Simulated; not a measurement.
**The series with 20 electrons, Ca to Hs⁸⁸⁺**

What does a rising nuclear charge do to the levels of a fixed set of electrons? The series is run ion by ion, each ion in its NIST ground configuration.

The numbers are computed with a radial shooting solver on a logarithmic mesh, Libxc functionals (Dirac Kohn-Sham, LDA (Slater exchange, Perdew-Wang correlation), spin-unpolarised, spherical densities, finite nucleus; open shells fill j = l - 1/2 first), except any that are marked as measured or tabulated.

### 1 What is computed

```
electrons     : 20
ions          : Ca, Ni⁸⁺, Kr¹⁶⁺, Ru²⁴⁺, Te³²⁺, Nd⁴⁰⁺, Er⁴⁸⁺, Os⁵⁶⁺, Po⁶⁴⁺, U⁷²⁺, Fm⁸⁰⁺, Hs⁸⁸⁺
configuration : NIST ground configuration of each
```

In the logs a row gives level, spin channel, occupation and eigenvalue; Etot, Ekin, Encl (electron-nucleus), Eh (Hartree) and Exc are energies, all in hartree; err is the last residual, it the number of iterations.

### 2 Ca, [Ar] 4s2

Input:

```text
Z 20
configuration [Ar] 4s2
relativity Dirac
functional lda,pw
spin unpolarised
j_filling energy
nucleus finite rms 3.4776 fm
c 137.035999084
```

Output:

```text
1s1/2   1   2.0000        -144.69768001
2s1/2   1   2.0000         -15.17893113
2p1/2   1   2.0000         -12.38290187
2p3/2   1   4.0000         -12.24778325
3s1/2   1   2.0000          -1.72085446
3p1/2   1   2.0000          -1.03786028
3p3/2   1   4.0000          -1.02356128
4s1/2   1   2.0000          -0.14200377
Etot -678.6948815773293
Ekin 683.5936714589518
Encl -1614.3396147722488
Eh 286.3670463260852
Exc -34.31598459011754
err 1.3128530528133259e-09
it 13
```

The top filled level is 4s1/2, -3.864 eV.

Sizes of the orbitals, from the radial functions (bohr):

```csv
level,occupation,energy (eV),<r>,outermost maximum (interpolated),90 % within,nodes
1s1/2,2,-3937.4,0.07702,0.0504,0.138,0
2s1/2,2,-413.04,0.3654,0.301,0.569,1
2p1/2,2,-336.96,0.3266,0.245,0.540,0
2p3/2,4,-333.28,0.3292,0.247,0.543,0
3s1/2,2,-46.827,1.158,0.993,1.74,2
3p1/2,2,-28.242,1.268,1.04,1.97,1
3p3/2,4,-27.853,1.277,1.05,1.98,1
4s1/2,2,-3.864,3.973,3.33,5.97,3
```

The radial density on a logarithmic grid:

```
r (bohr)  4πr²ρ (e/bohr)
 0.00251          0.4072
 0.00378          0.8679
 0.00568           1.803
 0.00854           3.606
  0.0128           6.809
  0.0193           11.80
  0.0291           18.01
  0.0437           22.85
  0.0657           22.66
  0.0988           18.27
   0.149           18.13
   0.223           23.88
   0.336           20.87
   0.505           8.973
   0.760           6.545
    1.14           7.312
    1.72           3.064
    2.58          0.8638
    3.89          0.5717
    5.84          0.1874
    8.79         0.01436
```

### 3 Ni⁸⁺, [Ar] 3d2

Input:

```text
Z 28
configuration [Ar] 3d2 4s0 4p0
relativity Dirac
functional lda,pw
spin unpolarised
j_filling energy
nucleus finite rms 3.7757 fm
c 137.035999084
```

Output:

```text
1s1/2   1   2.0000        -308.02086541
2s1/2   1   2.0000         -43.09746815
2p1/2   1   2.0000         -38.53398834
2p3/2   1   4.0000         -37.89351567
3s1/2   1   2.0000         -10.35420645
3p1/2   1   2.0000          -8.92285872
3p3/2   1   4.0000          -8.82187497
3d3/2   1   2.0000          -6.47814329
3d5/2   1   0.0000          -6.46250898
4s1/2   1   0.0000          -4.07245004
4p1/2   1   0.0000          -3.60774160
4p3/2   1   0.0000          -3.58284933
Etot -1495.9931133157197
Ekin 1520.3904932614519
Encl -3457.7211033648155
Eh 496.11651376101213
Exc -54.77901697336827
err 9.555761084294826e-10
it 14
```

Highest occupied level: 3d3/2 at -176.28 eV.

### 4 Kr¹⁶⁺, [Ar] 3d2

Input:

```text
Z 36
configuration [Ar] 3d2 4s0 4p0
relativity Dirac
functional lda,pw
spin unpolarised
j_filling energy
nucleus finite rms 4.1884 fm
c 137.035999084
```

Output:

```text
1s1/2   1   2.0000        -539.63521332
2s1/2   1   2.0000         -88.78105850
2p1/2   1   2.0000         -82.31808219
2p3/2   1   4.0000         -80.33370520
3s1/2   1   2.0000         -27.05146708
3p1/2   1   2.0000         -24.79398227
3p3/2   1   4.0000         -24.41161022
3d3/2   1   2.0000         -20.71968682
3d5/2   1   0.0000         -20.64418712
4s1/2   1   0.0000         -12.43883732
4p1/2   1   0.0000         -11.58142216
4p3/2   1   0.0000         -11.46283601
Etot -2656.8181583367214
Ekin 2732.286913633843
Encl -6009.894432215153
Eh 695.6840956853741
Exc -74.89473544078575
err 6.209076344464957e-09
it 13
```

Highest occupied level: 3d3/2 at -563.81 eV.

### 5 Ru²⁴⁺, [Ar] 3d2

Input:

```text
Z 44
configuration [Ar] 3d2 4s0 4p0
relativity Dirac
functional lda,pw
spin unpolarised
j_filling energy
nucleus finite rms 4.4809 fm
c 137.035999084
```

Output:

```text
1s1/2   1   2.0000        -841.77037867
2s1/2   1   2.0000        -152.31262461
2p1/2   1   2.0000        -143.82281240
2p3/2   1   4.0000        -138.97189081
3s1/2   1   2.0000         -51.43218206
3p1/2   1   2.0000         -48.30515596
3p3/2   1   4.0000         -47.26661553
3d3/2   1   2.0000         -42.23956736
3d5/2   1   0.0000         -42.01280381
4s1/2   1   0.0000         -25.05817824
4p1/2   1   0.0000         -23.79490467
4p3/2   1   0.0000         -23.44265143
Etot -4171.407703930025
Ekin 4355.320589991291
Encl -9329.228247525105
Eh 897.9358950284714
Exc -95.43594142468177
err 5.09876272925558e-09
it 14
```

3d3/2 is the highest filled level (-1149.4 eV).

### 6 Te³²⁺, [Ar] 3d2

Input:

```text
Z 52
configuration [Ar] 3d2 4s0 4p0
relativity Dirac
functional lda,pw
spin unpolarised
j_filling energy
nucleus finite rms 4.7423 fm
c 137.035999084
```

Output:

```text
1s1/2   1   2.0000       -1218.19443225
2s1/2   1   2.0000        -234.73654724
2p1/2   1   2.0000        -224.06484710
2p3/2   1   4.0000        -213.86386618
3s1/2   1   2.0000         -83.80377276
3p1/2   1   2.0000         -79.75402853
3p3/2   1   4.0000         -77.42408673
3d3/2   1   2.0000         -71.04905885
3d5/2   1   0.0000         -70.51564050
4s1/2   1   0.0000         -42.04761097
4p1/2   1   0.0000         -40.35827227
4p3/2   1   0.0000         -39.52942270
Etot -6055.217297183032
Ekin 6442.912392707534
Encl -13486.632116168665
Eh 1105.1359159496128
Exc -116.63348967151491
err 3.287898522434037e-09
it 13
```

The top filled level is 3d3/2, -1933.3 eV.

### 7 Nd⁴⁰⁺, [Ar] 3d2

Input:

```text
Z 60
configuration [Ar] 3d2 4s0 4p0
relativity Dirac
functional lda,pw
spin unpolarised
j_filling energy
nucleus finite rms 4.9123 fm
c 137.035999084
```

Output:

```text
1s1/2   1   2.0000       -1674.00135605
2s1/2   1   2.0000        -337.54808095
2p1/2   1   2.0000        -324.49885453
2p3/2   1   4.0000        -305.14511535
3s1/2   1   2.0000        -124.63407790
3p1/2   1   2.0000        -119.59375327
3p3/2   1   4.0000        -114.97499645
3d3/2   1   2.0000        -107.22576262
3d5/2   1   0.0000        -106.14809072
4s1/2   1   0.0000         -63.60114927
4p1/2   1   0.0000         -61.45898570
4p3/2   1   0.0000         -59.76709980
Etot -8329.050798705115
Ekin 9071.023542055445
Encl -18580.525274902255
Eh 1319.1725665541446
Exc -138.7216324124504
err 4.938909640813251e-09
it 13
```

3d3/2 is the highest filled level (-2917.8 eV).

### 8 Er⁴⁸⁺, [Ar] 3d2

Input:

```text
Z 68
configuration [Ar] 3d2 4s0 4p0
relativity Dirac
functional lda,pw
spin unpolarised
j_filling energy
nucleus finite rms 5.2516 fm
c 137.035999084
```

Output:

```text
1s1/2   1   2.0000       -2215.93165015
2s1/2   1   2.0000        -462.77972665
2p1/2   1   2.0000        -447.11215644
2p3/2   1   4.0000        -413.00115092
3s1/2   1   2.0000        -174.56312408
3p1/2   1   2.0000        -168.44764273
3p3/2   1   4.0000        -160.04403506
3d3/2   1   2.0000        -150.88452492
3d5/2   1   0.0000        -148.92332798
4s1/2   1   0.0000         -89.98728834
4p1/2   1   0.0000         -87.35866640
4p3/2   1   0.0000         -84.21995191
Etot -11020.391242793115
Ekin 12347.348049811411
Encl -24747.86213899408
Eh 1542.1026111758526
Exc -161.97976478629752
err 3.5075936746876262e-09
it 13
```

Highest occupied level: 3d3/2 at -4105.8 eV.

### 9 Os⁵⁶⁺, [Ar] 3d2

Input:

```text
Z 76
configuration [Ar] 3d2 4s0 4p0
relativity Dirac
functional lda,pw
spin unpolarised
j_filling energy
nucleus finite rms 5.4126 fm
c 137.035999084
```

Output:

```text
1s1/2   1   2.0000       -2853.03202455
2s1/2   1   2.0000        -613.19565700
2p1/2   1   2.0000        -594.61152225
2p3/2   1   4.0000        -537.65898581
3s1/2   1   2.0000        -234.45528900
3p1/2   1   2.0000        -227.15944706
3p3/2   1   4.0000        -212.78556746
3d3/2   1   2.0000        -202.17113461
3d5/2   1   0.0000        -198.86447214
4s1/2   1   0.0000        -121.56724252
4p1/2   1   0.0000        -118.41039306
4p3/2   1   0.0000        -112.96922246
Etot -14165.887274009674
Ekin 16428.512171618277
Encl -32184.055140876186
Eh 1776.4257432504921
Exc -186.77004800225794
err 2.769331425653421e-09
it 13
```

Highest occupied level: 3d3/2 at -5501.4 eV.

### 10 Po⁶⁴⁺, [Ar] 3d2

Input:

```text
Z 84
configuration [Ar] 3d2 4s0 4p0
relativity Dirac
functional lda,pw
spin unpolarised
j_filling energy
nucleus finite rms 5.5628 fm
c 137.035999084
```

Output:

```text
1s1/2   1   2.0000       -3597.41405595
2s1/2   1   2.0000        -792.57251950
2p1/2   1   2.0000        -770.73441233
2p3/2   1   4.0000        -679.38356809
3s1/2   1   2.0000        -305.47809835
3p1/2   1   2.0000        -296.87965144
3p3/2   1   4.0000        -273.38315090
3d3/2   1   2.0000        -261.26112936
3d5/2   1   0.0000        -256.00156932
4s1/2   1   0.0000        -158.82432005
4p1/2   1   0.0000        -155.09087670
4p3/2   1   0.0000        -146.11261704
Etot -17814.616254083678
Ekin 21545.996735452318
Encl -41172.379286292315
Eh 2025.3497775127244
Exc -213.5834807564064
err 2.3642820959614783e-09
it 13
```

The top filled level is 3d3/2, -7109.3 eV.

### 11 U⁷²⁺, [Ar] 3d2

Input:

```text
Z 92
configuration [Ar] 3d2 4s0 4p0
relativity Dirac
functional lda,pw
spin unpolarised
j_filling energy
nucleus finite rms 5.8571 fm
c 137.035999084
```

Output:

```text
1s1/2   1   2.0000       -4465.40945452
2s1/2   1   2.0000       -1006.13819868
2p1/2   1   2.0000        -980.77371234
2p3/2   1   4.0000        -838.47389016
3s1/2   1   2.0000        -389.22397609
3p1/2   1   2.0000        -379.20950337
3p3/2   1   4.0000        -342.04984393
3d3/2   1   2.0000        -328.35998964
3d5/2   1   0.0000        -320.36969844
4s1/2   1   0.0000        -202.40916728
4p1/2   1   0.0000        -198.05425263
4p3/2   1   0.0000        -183.76458939
Etot -22033.207488110995
Ekin 28049.78135067936
Encl -52133.05673471863
Eh 2293.1840056282076
Exc -243.1161096999342
err 2.1707596123109025e-09
it 13
```

3d3/2 is the highest filled level (-8935.1 eV).

### 12 Fm⁸⁰⁺, [Ar] 3d2

Input:

```text
Z 100
configuration [Ar] 3d2 4s0 4p0
relativity Dirac
functional lda,pw
spin unpolarised
j_filling energy
nucleus finite rms 5.8852 fm
c 137.035999084
```

Output:

```text
1s1/2   1   2.0000       -5480.87780943
2s1/2   1   2.0000       -1261.54862430
2p1/2   1   2.0000       -1232.53363779
2p3/2   1   4.0000       -1015.24856342
3s1/2   1   2.0000        -487.97417326
3p1/2   1   2.0000        -476.45910049
3p3/2   1   4.0000        -419.02613283
3d3/2   1   2.0000        -403.70157035
3d5/2   1   0.0000        -392.00536741
4s1/2   1   0.0000        -253.23739921
4p1/2   1   0.0000        -248.22750994
4p3/2   1   0.0000        -226.05598567
Etot -26918.11026849112
Ekin 36517.886069269734
Encl -65745.75680316323
Eh 2586.2122457531023
Exc -276.45178035073
err 2.1510922723407162e-09
it 13
```

Highest occupied level: 3d3/2 at -10985.3 eV.

### 13 Hs⁸⁸⁺, [Ar] 3d2

Input:

```text
Z 108
configuration [Ar] 3d2 4s0 4p0
relativity Dirac
functional lda,pw
spin unpolarised
j_filling energy
nucleus finite rms 5.9666 fm
c 137.035999084
```

Output:

```text
1s1/2   1   2.0000       -6676.94758394
2s1/2   1   2.0000       -1569.91249740
2p1/2   1   2.0000       -1538.11693263
2p3/2   1   4.0000       -1210.04121972
3s1/2   1   2.0000        -604.97086272
3p1/2   1   2.0000        -592.11364932
3p3/2   1   4.0000        -504.58113684
3d3/2   1   2.0000        -487.54991049
3d5/2   1   0.0000        -470.94608871
4s1/2   1   0.0000        -312.58546207
4p1/2   1   0.0000        -306.97873286
4p3/2   1   0.0000        -273.13498143
Etot -32607.143119104734
Ekin 47891.16307304059
Encl -83096.76077277445
Eh 2913.7458165515227
Exc -315.291235922401
err 2.3367715593976672e-09
it 13
```

3d3/2 is the highest filled level (-13266.9 eV).

### 14 Results

| ion | E (hartree) | ε(2p3/2) (eV) | ε(3s1/2) (eV) | ε(3p1/2) (eV) | ε(3p3/2) (eV) | ε(4s1/2, empty in some) (eV) | <r>(3p3/2) (bohr) |
| --- | --- | --- | --- | --- | --- | --- | --- |
| Ca | -678.69488 | -333.28 | -46.827 | -28.242 | -27.853 | -3.864 | 1.277 |
| Ni⁸⁺ | -1495.99311 | -1031.1 | -281.75 | -242.80 | -240.06 | -110.82 | 0.7038 |
| Kr¹⁶⁺ | -2656.81816 | -2186.0 | -736.11 | -674.68 | -664.27 | -338.48 | 0.4806 |
| Ru²⁴⁺ | -4171.40770 | -3781.6 | -1399.5 | -1314.5 | -1286.2 | -681.87 | 0.3652 |
| Te³²⁺ | -6055.21730 | -5819.5 | -2280.4 | -2170.2 | -2106.8 | -1144.2 | 0.2942 |
| Nd⁴⁰⁺ | -8329.0508 | -8303.4 | -3391.5 | -3254.3 | -3128.6 | -1730.7 | 0.2459 |
| Er⁴⁸⁺ | -11020.3912 | -11238.3 | -4750.1 | -4583.7 | -4355.0 | -2448.7 | 0.2109 |
| Os⁵⁶⁺ | -14165.8873 | -14630.4 | -6379.9 | -6181.3 | -5790.2 | -3308.0 | 0.1843 |
| Po⁶⁴⁺ | -17814.6163 | -18487.0 | -8312.5 | -8078.5 | -7439.1 | -4321.8 | 0.1633 |
| U⁷²⁺ | -22033.2075 | -22816 | -10591.3 | -10318.8 | -9307.7 | -5507.8 | 0.1462 |
| Fm⁸⁰⁺ | -26918.1103 | -27626 | -13278.5 | -12965.1 | -11402.3 | -6890.9 | 0.1321 |
| Hs⁸⁸⁺ | -32607.1431 | -32927 | -16462.1 | -16112.2 | -13730.4 | -8505.9 | 0.1203 |

**Reading.** From Ca to Hs⁸⁸⁺ the 3p3/2 level deepens by a factor 493 and shrinks by a factor 10.6. The order of these tabulated levels, which need not hold every outer shell, does not change along the series.

Timing: 12 timed runs behind this needed 0.07 to 0.08 s of wall time each (median 0.07 s), on one thread (processor not recorded).
